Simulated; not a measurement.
**PBr+ (quartet): PBE, BLYP, r2SCAN, B97M-V, PBE0, B3LYP, wB97M-V, B2PLYP over vertical gaps between states, def2-QZVPP**

How well do these functionals follow the top wave-function level for PBr+ (quartet) over vertical gaps between states?

Program: an electronic-structure code, Gaussian basis. Level of theory: def2-QZVPP, all electrons in the functionals, frozen cores in the correlation of double hybrids and RPA. These are calculated values, not measurements.

Plan: PBE, BLYP, r2SCAN, B97M-V, PBE0, B3LYP, wB97M-V, B2PLYP, at charge 1, quartet; charge 1, doublet; charge 1, sextet.

6 further runs of the same task are left out: 6 set aside as unsound or not needed.

### 1 What is computed

The geometry is a PBE0/def2-TZVP stationary point (not a proven minimum). No spin-orbit coupling is included. The filled d shell of Br may be among the frozen orbitals whatever the setting's name suggests; the logs give the count.

2 atoms, charge 1, spin multiplicity 4.

Atoms are counted from 1 here; the program's logs count them from 0.

Bond lengths: P1–Br2 2.416 Å.

Coordinates:

```csv
atom,x (Å),y (Å),z (Å)
P1,0.00000,0.00000,0.00000
Br2,0.00000,0.00000,2.41590
```

No dispersion term is added; B97M-V, wB97M-V hold VV10 nonlocal correlation. B3LYP takes the VWN-RPA correlation.

The geometry shown and the zero of energy belong to the point charge 1, quartet. The yardstick, RCCSD(T), and other wave-function levels (R restricted, U unrestricted, valence and pair active spaces) come from earlier runs.

### 2 PBE, charge 1, quartet

The input, in.yaml:

```yaml
crystal:
  periodic: [false, false, false]
  atoms:
    - {symbol: P, position_ang: [0.000000, 0.000000, 0.000000]}
    - {symbol: Br, position_ang: [0.000000, 0.000000, 2.415900]}
basis:
  gaussian: {orbitals: "def2-QZVPP.json"}
total_charge: 1
magnetization: {spin_polarized: true, initial_magnetization: 3}
hamiltonian: {xc: {name: PBE}}
output: {orbitals: {seedname: orbitals}}
```

Command:

```sh
> dft run in.yaml --threads 1 --pin off --events-out ev --progress --plain --max-ram 2393MiB
```

Output:

```text
Functional definition: PBE
  name "PBE"
  cite "Perdew, Burke & Ernzerhof, Phys. Rev. Lett. 77, 3865 (1996) doi:10.1103/PhysRevLett.77.3865"
  parent pbe
  parameter kappa = 0.804
  parameter beta = 0.06672455060314922
  exchange = pbe_x(kappa = kappa, mu = beta*pi^2/3)
  correlation = pbe_c(beta = beta)
815 factors; their error is unknown
mean field evaluation 1: about -79309.1734 eV, gradient 1.3e1 eV
mean field evaluation 2: about -79309.0386 eV, gradient 1.6e1 eV
mean field evaluation 4: about -79310.0417 eV, gradient 1.6e0 eV
mean field evaluation 8: about -79310.0428 eV, gradient 1.1e-1 eV
mean field evaluation 16: about -79309.7879 eV, gradient 7.5e0 eV
mean field evaluation 32: about -79310.0429 eV, gradient 4.7e-6 eV
mean field evaluation 64: about -79310.0429 eV, gradient 3.6e-5 eV
mean field -79310.04286924 eV, -2914.5903171666 hartree, gradient 3.6e-5 eV, S^2 3.757793; 9 other end points of the search recorded, 0 dependent functions left out
reference -79310.04290459 eV, -2914.5903184657 hartree; 26, 23 occupied and 133, 136 virtual orbitals, 815 factors
Total energy: -79310.04290459 eV, -2914.5903184657 hartree
```

Wall time 15 s (1 thread of Arm Neoverse V1, shared host); peak memory 0.31 GiB.

From the report: ⟨S²⟩ of the determinant 3.758 (pure quartet: 3.75).

### 3 PBE, charge 1, doublet

in.yaml: that of step 2 with these lines changed.

```diff
@@ -8,3 +8,3 @@
 total_charge: 1
-magnetization: {spin_polarized: true, initial_magnetization: 3}
+magnetization: {spin_polarized: true, initial_magnetization: 1}
 hamiltonian: {xc: {name: PBE}}
```

Same command.

Output:

```text
Functional definition: PBE
  name "PBE"
  cite "Perdew, Burke & Ernzerhof, Phys. Rev. Lett. 77, 3865 (1996) doi:10.1103/PhysRevLett.77.3865"
  parent pbe
  parameter kappa = 0.804
  parameter beta = 0.06672455060314922
  exchange = pbe_x(kappa = kappa, mu = beta*pi^2/3)
  correlation = pbe_c(beta = beta)
815 factors; their error is unknown
mean field evaluation 1: about -79307.6313 eV, gradient 2.4e1 eV
mean field evaluation 2: about -79226.0552 eV, gradient 9.5e1 eV
mean field evaluation 4: about -79310.3646 eV, gradient 1.5e1 eV
mean field evaluation 8: about -79311.7851 eV, gradient 1.3e-1 eV
mean field evaluation 16: about -79311.7752 eV, gradient 3.3e-4 eV
mean field evaluation 32: about -79308.8635 eV, gradient 1.1e1 eV
mean field evaluation 64: about -79310.7907 eV, gradient 3.1e0 eV
mean field -79311.77521703 eV, -2914.6539797738 hartree, gradient 6.4e-6 eV, S^2 0.780161; 7 other end points of the search recorded, 0 dependent functions left out
reference -79311.77525065 eV, -2914.6539810092 hartree; 25, 24 occupied and 134, 135 virtual orbitals, 815 factors
Total energy: -79311.77525065 eV, -2914.6539810092 hartree
```

Wall time 18 s (1 thread of Arm Neoverse V1, shared host); peak memory 0.3 GiB.

From the report: ⟨S²⟩ of the determinant 0.780 (pure doublet: 0.75).

From charge 1, quartet: -167.1 kJ/mol.

### 4 PBE, charge 1, sextet

in.yaml: that of step 3 with these lines changed.

```diff
@@ -8,3 +8,3 @@
 total_charge: 1
-magnetization: {spin_polarized: true, initial_magnetization: 1}
+magnetization: {spin_polarized: true, initial_magnetization: 5}
 hamiltonian: {xc: {name: PBE}}
```

The command is unchanged.

Output:

```text
Functional definition: PBE
  name "PBE"
  cite "Perdew, Burke & Ernzerhof, Phys. Rev. Lett. 77, 3865 (1996) doi:10.1103/PhysRevLett.77.3865"
  parent pbe
  parameter kappa = 0.804
  parameter beta = 0.06672455060314922
  exchange = pbe_x(kappa = kappa, mu = beta*pi^2/3)
  correlation = pbe_c(beta = beta)
815 factors; their error is unknown
mean field evaluation 1: about -79302.3070 eV, gradient 1.9e1 eV
mean field evaluation 2: about -79295.0070 eV, gradient 3.8e1 eV
mean field evaluation 4: about -79305.1698 eV, gradient 7.1e0 eV
mean field evaluation 8: about -79305.3915 eV, gradient 1.8e0 eV
mean field evaluation 16: about -79305.3961 eV, gradient 2.8e-4 eV
mean field evaluation 32: about -79303.6919 eV, gradient 1.1e1 eV
mean field -79305.39609865 eV, -2914.4195514971 hartree, gradient 1.0e-5 eV, S^2 8.752898; 6 other end points of the search recorded, 0 dependent functions left out
reference -79305.39613465 eV, -2914.4195528202 hartree; 27, 22 occupied and 132, 137 virtual orbitals, 815 factors
Total energy: -79305.39613465 eV, -2914.4195528202 hartree
```

Wall time 12 s (1 thread of Arm Neoverse V1, shared host); peak memory 0.28 GiB.

From the report: ⟨S²⟩ of the determinant 8.753 (pure sextet: 8.75).

From charge 1, quartet: +448.3 kJ/mol.

### 5 BLYP, charge 1, quartet

in.yaml: that of step 4 with these lines changed.

```diff
@@ -8,4 +8,3 @@
 total_charge: 1
-magnetization: {spin_polarized: true, initial_magnetization: 5}
-hamiltonian: {xc: {name: PBE}}
-output: {orbitals: {seedname: orbitals}}
+magnetization: {spin_polarized: true, initial_magnetization: 3}
+hamiltonian: {xc: {name: BLYP}}
```

Same command.

Output (excerpt; [...] marks lines left out):

```text
Functional definition: BLYP
  name "BLYP"
  cite "Becke, Phys. Rev. A 38, 3098 (1988) doi:10.1103/PhysRevA.38.3098"
  cite "Lee, Yang & Parr, Phys. Rev. B 37, 785 (1988) doi:10.1103/PhysRevB.37.785"
[...]
815 factors; their error is unknown
[...]
mean field -79325.86972645 eV, -2915.1719434414 hartree, gradient 7.8e-6 eV, S^2 3.755751; 12 other end points of the search recorded, 0 dependent functions left out
reference -79325.86998399 eV, -2915.1719529057 hartree; 26, 23 occupied and 133, 136 virtual orbitals, 815 factors
Total energy: -79325.86998399 eV, -2915.1719529057 hartree
```

Run time: 22 s. Hardware: 1 thread of Arm Neoverse V1, shared host; peak memory 0.31 GiB.

From the report: ⟨S²⟩ of the determinant 3.756 (pure quartet: 3.75).

### 6 BLYP, charge 1, doublet

in.yaml: that of step 5 with these lines changed.

```diff
@@ -8,3 +8,3 @@
 total_charge: 1
-magnetization: {spin_polarized: true, initial_magnetization: 3}
+magnetization: {spin_polarized: true, initial_magnetization: 1}
 hamiltonian: {xc: {name: BLYP}}
```

The command is unchanged.

Output (excerpt; [...] marks lines left out):

```text
Functional definition: BLYP
  name "BLYP"
  cite "Becke, Phys. Rev. A 38, 3098 (1988) doi:10.1103/PhysRevA.38.3098"
  cite "Lee, Yang & Parr, Phys. Rev. B 37, 785 (1988) doi:10.1103/PhysRevB.37.785"
[...]
815 factors; their error is unknown
[...]
mean field -79327.73021935 eV, -2915.2403152944 hartree, gradient 3.0e-5 eV, S^2 0.765824; 8 other end points of the search recorded, 0 dependent functions left out
reference -79327.73047705 eV, -2915.2403247647 hartree; 25, 24 occupied and 134, 135 virtual orbitals, 815 factors
Total energy: -79327.73047705 eV, -2915.2403247647 hartree
```

Wall time 19 s (1 thread of Arm Neoverse V1, shared host); peak memory 0.3 GiB.

From the report: ⟨S²⟩ of the determinant 0.766 (pure doublet: 0.75).

From charge 1, quartet: -179.5 kJ/mol.

### 7 BLYP, charge 1, sextet

in.yaml: that of step 6 with these lines changed.

```diff
@@ -8,3 +8,3 @@
 total_charge: 1
-magnetization: {spin_polarized: true, initial_magnetization: 1}
+magnetization: {spin_polarized: true, initial_magnetization: 5}
 hamiltonian: {xc: {name: BLYP}}
```

Launched as before.

Output:

```text
Functional definition: BLYP
  name "BLYP"
  cite "Becke, Phys. Rev. A 38, 3098 (1988) doi:10.1103/PhysRevA.38.3098"
  cite "Lee, Yang & Parr, Phys. Rev. B 37, 785 (1988) doi:10.1103/PhysRevB.37.785"
  parameter beta = 0.0042
  parameter a = 0.04918
  parameter b = 0.132
  parameter c = 0.2533
  parameter d = 0.349
  exchange = b88_x(beta = beta)
  correlation = lyp_c(a = a, b = b, c = c, d = d)
815 factors; their error is unknown
mean field evaluation 1: about -79317.7841 eV, gradient 2.0e1 eV
mean field evaluation 2: about -79309.9755 eV, gradient 3.9e1 eV
mean field evaluation 4: about -79320.7746 eV, gradient 6.8e0 eV
mean field evaluation 8: about -79320.9687 eV, gradient 1.7e0 eV
mean field evaluation 16: about -79320.9713 eV, gradient 1.3e-3 eV
mean field evaluation 32: about -79320.7215 eV, gradient 7.5e0 eV
mean field -79320.97125598 eV, -2914.9919279720 hartree, gradient 1.0e-5 eV, S^2 8.752455; 6 other end points of the search recorded, 0 dependent functions left out
reference -79320.97151359 eV, -2914.9919374389 hartree; 27, 22 occupied and 132, 137 virtual orbitals, 815 factors
Total energy: -79320.97151359 eV, -2914.9919374389 hartree
```

Wall time 12 s (1 thread of Arm Neoverse V1, shared host); peak memory 0.28 GiB.

From the report: ⟨S²⟩ of the determinant 8.752 (pure sextet: 8.75).

From charge 1, quartet: +472.6 kJ/mol.

### 8 r2SCAN, charge 1, quartet

in.yaml: that of step 7 with these lines changed.

```diff
@@ -8,3 +8,3 @@
 total_charge: 1
-magnetization: {spin_polarized: true, initial_magnetization: 5}
-hamiltonian: {xc: {name: BLYP}}
+magnetization: {spin_polarized: true, initial_magnetization: 3}
+hamiltonian: {xc: {name: r2SCAN}}
```

The command is unchanged.

Output (excerpt; [...] marks lines left out):

```text
Functional definition: r2SCAN
  name "r2SCAN"
  cite "Furness, Kaplan, Ning, Perdew & Sun, J. Phys. Chem. Lett. 11, 8208 (2020) doi:10.1021/acs.jpclett.0c02405"
  cite "Furness, Kaplan, Ning, Perdew & Sun, J. Phys. Chem. Lett. 11, 9248 (2020) doi:10.1021/acs.jpclett.0c03077"
  parent r2scan
[...]
815 factors; their error is unknown
[...]
mean field -79323.53125651 eV, -2915.0860062563 hartree, gradient 2.0e-5 eV, S^2 3.769056; 6 other end points of the search recorded, 0 dependent functions left out
reference -79323.53126994 eV, -2915.0860067498 hartree; 26, 23 occupied and 133, 136 virtual orbitals, 815 factors
Total energy: -79323.53126994 eV, -2915.0860067498 hartree
```

Wall time 28 s (1 thread of Arm Neoverse V1, shared host); peak memory 0.32 GiB.

From the report: ⟨S²⟩ of the determinant 3.769 (pure quartet: 3.75).

### 9 r2SCAN, charge 1, doublet

in.yaml: that of step 8 with these lines changed.

```diff
@@ -8,3 +8,3 @@
 total_charge: 1
-magnetization: {spin_polarized: true, initial_magnetization: 3}
+magnetization: {spin_polarized: true, initial_magnetization: 1}
 hamiltonian: {xc: {name: r2SCAN}}
```

Same command.

Output (excerpt; [...] marks lines left out):

```text
Functional definition: r2SCAN
  name "r2SCAN"
  cite "Furness, Kaplan, Ning, Perdew & Sun, J. Phys. Chem. Lett. 11, 8208 (2020) doi:10.1021/acs.jpclett.0c02405"
  cite "Furness, Kaplan, Ning, Perdew & Sun, J. Phys. Chem. Lett. 11, 9248 (2020) doi:10.1021/acs.jpclett.0c03077"
  parent r2scan
[...]
815 factors; their error is unknown
[...]
mean field -79324.99849833 eV, -2915.1399263986 hartree, gradient 1.4e-5 eV, S^2 0.796285; 6 other end points of the search recorded, 0 dependent functions left out
reference -79324.99851126 eV, -2915.1399268735 hartree; 25, 24 occupied and 134, 135 virtual orbitals, 815 factors
Total energy: -79324.99851126 eV, -2915.1399268735 hartree
```

Wall time 54 s (1 thread of Arm Neoverse V1, shared host); peak memory 0.34 GiB.

From the report: ⟨S²⟩ of the determinant 0.796 (pure doublet: 0.75).

From charge 1, quartet: -141.6 kJ/mol.

### 10 r2SCAN, charge 1, sextet

in.yaml: that of step 9 with these lines changed.

```diff
@@ -8,3 +8,3 @@
 total_charge: 1
-magnetization: {spin_polarized: true, initial_magnetization: 1}
+magnetization: {spin_polarized: true, initial_magnetization: 5}
 hamiltonian: {xc: {name: r2SCAN}}
```

Launched as before.

Output (excerpt; [...] marks lines left out):

```text
Functional definition: r2SCAN
  name "r2SCAN"
  cite "Furness, Kaplan, Ning, Perdew & Sun, J. Phys. Chem. Lett. 11, 8208 (2020) doi:10.1021/acs.jpclett.0c02405"
  cite "Furness, Kaplan, Ning, Perdew & Sun, J. Phys. Chem. Lett. 11, 9248 (2020) doi:10.1021/acs.jpclett.0c03077"
  parent r2scan
[...]
815 factors; their error is unknown
[...]
mean field -79319.07012135 eV, -2914.9220625628 hartree, gradient 5.8e-5 eV, S^2 8.756390; 5 other end points of the search recorded, 0 dependent functions left out
reference -79319.07013506 eV, -2914.9220630669 hartree; 27, 22 occupied and 132, 137 virtual orbitals, 815 factors
Total energy: -79319.07013506 eV, -2914.9220630669 hartree
```

Run time: 33 s. Hardware: 1 thread of Arm Neoverse V1, shared host; peak memory 0.31 GiB.

From the report: ⟨S²⟩ of the determinant 8.756 (pure sextet: 8.75).

From charge 1, quartet: +430.4 kJ/mol.

### 11 B97M-V, charge 1, quartet

in.yaml: that of step 10 with these lines changed.

```diff
@@ -8,3 +8,3 @@
 total_charge: 1
-magnetization: {spin_polarized: true, initial_magnetization: 5}
-hamiltonian: {xc: {name: r2SCAN}}
+magnetization: {spin_polarized: true, initial_magnetization: 3}
+hamiltonian: {xc: {name: B97M-V}}
```

The command is unchanged.

Output (excerpt; [...] marks lines left out):

```text
Functional definition: B97M-V
  name "B97M-V"
  cite "Mardirossian & Head-Gordon, J. Chem. Phys. 142, 074111 (2015) doi:10.1063/1.4907719"
  cite "Becke, J. Chem. Phys. 107, 8554 (1997) doi:10.1063/1.475007"
  cite "Vydrov & Van Voorhis, J. Chem. Phys. 133, 244103 (2010) doi:10.1063/1.3521275"
  # Of w^i u^j: cxij and so on, Table III.
[...]
  gx(w, u) = cx00 + cx01*u + cx02*u^2 + (cx10 + cx11*u)*w
  gss(w, u) = css00 + css02*u^2 + css10*w + (css32*w^3 + css42*w^4)*u^2
  gos(w, u) = cos00 + cos01*u + cos03*u^3 + cos10*w + cos32*w^3*u^2
[...]
      + integral(e_c_pw_mod_opposite_spin*gos(b97_w_opposite, b97_u_opposite)) + vv10(b, c)
815 factors; their error is unknown
[...]
mean field -79309.46362710 eV, -2914.5690304106 hartree, gradient 1.9e-5 eV, S^2 3.764138; 6 other end points of the search recorded, 0 dependent functions left out
reference -79309.46367805 eV, -2914.5690322832 hartree; 26, 23 occupied and 133, 136 virtual orbitals, 815 factors
Total energy: -79309.46367805 eV, -2914.5690322832 hartree
```

Run time: 39 s. Hardware: 1 thread of Arm Neoverse V1, shared host; peak memory 0.36 GiB.

From the report: ⟨S²⟩ of the determinant 3.764 (pure quartet: 3.75).

### 12 B97M-V, charge 1, doublet

in.yaml: that of step 11 with these lines changed.

```diff
@@ -8,3 +8,3 @@
 total_charge: 1
-magnetization: {spin_polarized: true, initial_magnetization: 3}
+magnetization: {spin_polarized: true, initial_magnetization: 1}
 hamiltonian: {xc: {name: B97M-V}}
```

Launched as before.

Output (excerpt; [...] marks lines left out):

```text
Functional definition: B97M-V
  name "B97M-V"
  cite "Mardirossian & Head-Gordon, J. Chem. Phys. 142, 074111 (2015) doi:10.1063/1.4907719"
  cite "Becke, J. Chem. Phys. 107, 8554 (1997) doi:10.1063/1.475007"
  cite "Vydrov & Van Voorhis, J. Chem. Phys. 133, 244103 (2010) doi:10.1063/1.3521275"
  # Of w^i u^j: cxij and so on, Table III.
[...]
  gx(w, u) = cx00 + cx01*u + cx02*u^2 + (cx10 + cx11*u)*w
  gss(w, u) = css00 + css02*u^2 + css10*w + (css32*w^3 + css42*w^4)*u^2
  gos(w, u) = cos00 + cos01*u + cos03*u^3 + cos10*w + cos32*w^3*u^2
[...]
      + integral(e_c_pw_mod_opposite_spin*gos(b97_w_opposite, b97_u_opposite)) + vv10(b, c)
815 factors; their error is unknown
[...]
mean field -79310.93805759 eV, -2914.6232147319 hartree, gradient 2.4e-5 eV, S^2 0.837731; 7 other end points of the search recorded, 0 dependent functions left out
reference -79310.93810594 eV, -2914.6232165087 hartree; 25, 24 occupied and 134, 135 virtual orbitals, 815 factors
Total energy: -79310.93810594 eV, -2914.6232165087 hartree
```

Run time: 55 s. Hardware: 1 thread of Arm Neoverse V1, shared host; peak memory 0.38 GiB.

From the report: ⟨S²⟩ of the determinant 0.838 (pure doublet: 0.75).

From charge 1, quartet: -142.3 kJ/mol.

### 13 B97M-V, charge 1, sextet

in.yaml: that of step 12 with these lines changed.

```diff
@@ -8,3 +8,3 @@
 total_charge: 1
-magnetization: {spin_polarized: true, initial_magnetization: 1}
+magnetization: {spin_polarized: true, initial_magnetization: 5}
 hamiltonian: {xc: {name: B97M-V}}
```

Same command.

Output (excerpt; [...] marks lines left out):

```text
Functional definition: B97M-V
  name "B97M-V"
  cite "Mardirossian & Head-Gordon, J. Chem. Phys. 142, 074111 (2015) doi:10.1063/1.4907719"
  cite "Becke, J. Chem. Phys. 107, 8554 (1997) doi:10.1063/1.475007"
  cite "Vydrov & Van Voorhis, J. Chem. Phys. 133, 244103 (2010) doi:10.1063/1.3521275"
  # Of w^i u^j: cxij and so on, Table III.
[...]
  gx(w, u) = cx00 + cx01*u + cx02*u^2 + (cx10 + cx11*u)*w
  gss(w, u) = css00 + css02*u^2 + css10*w + (css32*w^3 + css42*w^4)*u^2
  gos(w, u) = cos00 + cos01*u + cos03*u^3 + cos10*w + cos32*w^3*u^2
[...]
      + integral(e_c_pw_mod_opposite_spin*gos(b97_w_opposite, b97_u_opposite)) + vv10(b, c)
815 factors; their error is unknown
[...]
mean field -79304.91915488 eV, -2914.4020241368 hartree, gradient 7.6e-6 eV, S^2 8.757156; 6 other end points of the search recorded, 0 dependent functions left out
reference -79304.91920639 eV, -2914.4020260300 hartree; 27, 22 occupied and 132, 137 virtual orbitals, 815 factors
Total energy: -79304.91920639 eV, -2914.4020260300 hartree
```

Run time: 40 s. Hardware: 1 thread of Arm Neoverse V1, shared host; peak memory 0.36 GiB.

From the report: ⟨S²⟩ of the determinant 8.757 (pure sextet: 8.75).

From charge 1, quartet: +438.5 kJ/mol.

### 14 PBE0, charge 1, quartet

in.yaml: that of step 13 with these lines changed.

```diff
@@ -8,3 +8,4 @@
 total_charge: 1
-magnetization: {spin_polarized: true, initial_magnetization: 5}
-hamiltonian: {xc: {name: B97M-V}}
+magnetization: {spin_polarized: true, initial_magnetization: 3}
+hamiltonian: {xc: {name: PBE0}}
+output: {orbitals: {seedname: orbitals}}
```

Same command.

Output:

```text
Functional definition: PBE0
  name "PBE0"
  cite "Adamo & Barone, J. Chem. Phys. 110, 6158 (1999) doi:10.1063/1.478522"
  cite "Perdew, Burke & Ernzerhof, Phys. Rev. Lett. 77, 3865 (1996) doi:10.1103/PhysRevLett.77.3865"
  parent pbe
  parameter a = 0.25
  parameter kappa = 0.804
  parameter beta = 0.06672455060314922
  exchange = (1 - a)*pbe_x(kappa = kappa, mu = beta*pi^2/3) + a*exact_x
  correlation = pbe_c(beta = beta)
925 factors; their error is unknown
mean field evaluation 1: about -79312.3559 eV, gradient 1.0e1 eV
mean field evaluation 2: about -79312.6786 eV, gradient 9.2e0 eV
mean field evaluation 4: about -79312.8946 eV, gradient 4.9e-1 eV
mean field evaluation 8: about -79313.0909 eV, gradient 3.1e-2 eV
mean field evaluation 16: about -79313.0909 eV, gradient 6.2e-5 eV
mean field -79313.09086621 eV, -2914.7023289894 hartree, gradient 3.6e-5 eV, S^2 3.761703; 1 other end points of the search recorded, 0 dependent functions left out
reference -79313.09089332 eV, -2914.7023299855 hartree; 26, 23 occupied and 133, 136 virtual orbitals, 925 factors
Total energy: -79313.09089332 eV, -2914.7023299855 hartree
```

Run time: 8.5 s. Hardware: 1 thread of Arm Neoverse V1, shared host; peak memory 0.35 GiB.

From the report: ⟨S²⟩ of the determinant 3.762 (pure quartet: 3.75).

### 15 PBE0, charge 1, doublet

in.yaml: that of step 14 with these lines changed.

```diff
@@ -8,3 +8,3 @@
 total_charge: 1
-magnetization: {spin_polarized: true, initial_magnetization: 3}
+magnetization: {spin_polarized: true, initial_magnetization: 1}
 hamiltonian: {xc: {name: PBE0}}
```

The command is unchanged.

Output:

```text
Functional definition: PBE0
  name "PBE0"
  cite "Adamo & Barone, J. Chem. Phys. 110, 6158 (1999) doi:10.1063/1.478522"
  cite "Perdew, Burke & Ernzerhof, Phys. Rev. Lett. 77, 3865 (1996) doi:10.1103/PhysRevLett.77.3865"
  parent pbe
  parameter a = 0.25
  parameter kappa = 0.804
  parameter beta = 0.06672455060314922
  exchange = (1 - a)*pbe_x(kappa = kappa, mu = beta*pi^2/3) + a*exact_x
  correlation = pbe_c(beta = beta)
925 factors; their error is unknown
mean field evaluation 1: about -79310.5481 eV, gradient 2.3e1 eV
mean field evaluation 2: about -79250.4146 eV, gradient 8.8e1 eV
mean field evaluation 4: about -79314.0603 eV, gradient 5.3e0 eV
mean field evaluation 8: about -79314.2317 eV, gradient 1.3e-1 eV
mean field evaluation 16: about -79314.4322 eV, gradient 3.9e-3 eV
mean field evaluation 32: about -79314.4067 eV, gradient 4.7e-1 eV
mean field -79314.43221288 eV, -2914.7516225702 hartree, gradient 1.6e-5 eV, S^2 0.822634; 2 other end points of the search recorded, 0 dependent functions left out
reference -79314.43223856 eV, -2914.7516235141 hartree; 25, 24 occupied and 134, 135 virtual orbitals, 925 factors
Total energy: -79314.43223856 eV, -2914.7516235141 hartree
```

Run time: 11 s. Hardware: 1 thread of Arm Neoverse V1, shared host; peak memory 0.36 GiB.

From the report: ⟨S²⟩ of the determinant 0.823 (pure doublet: 0.75).

From charge 1, quartet: -129.4 kJ/mol.

(Part 1 of 2 ends here.)
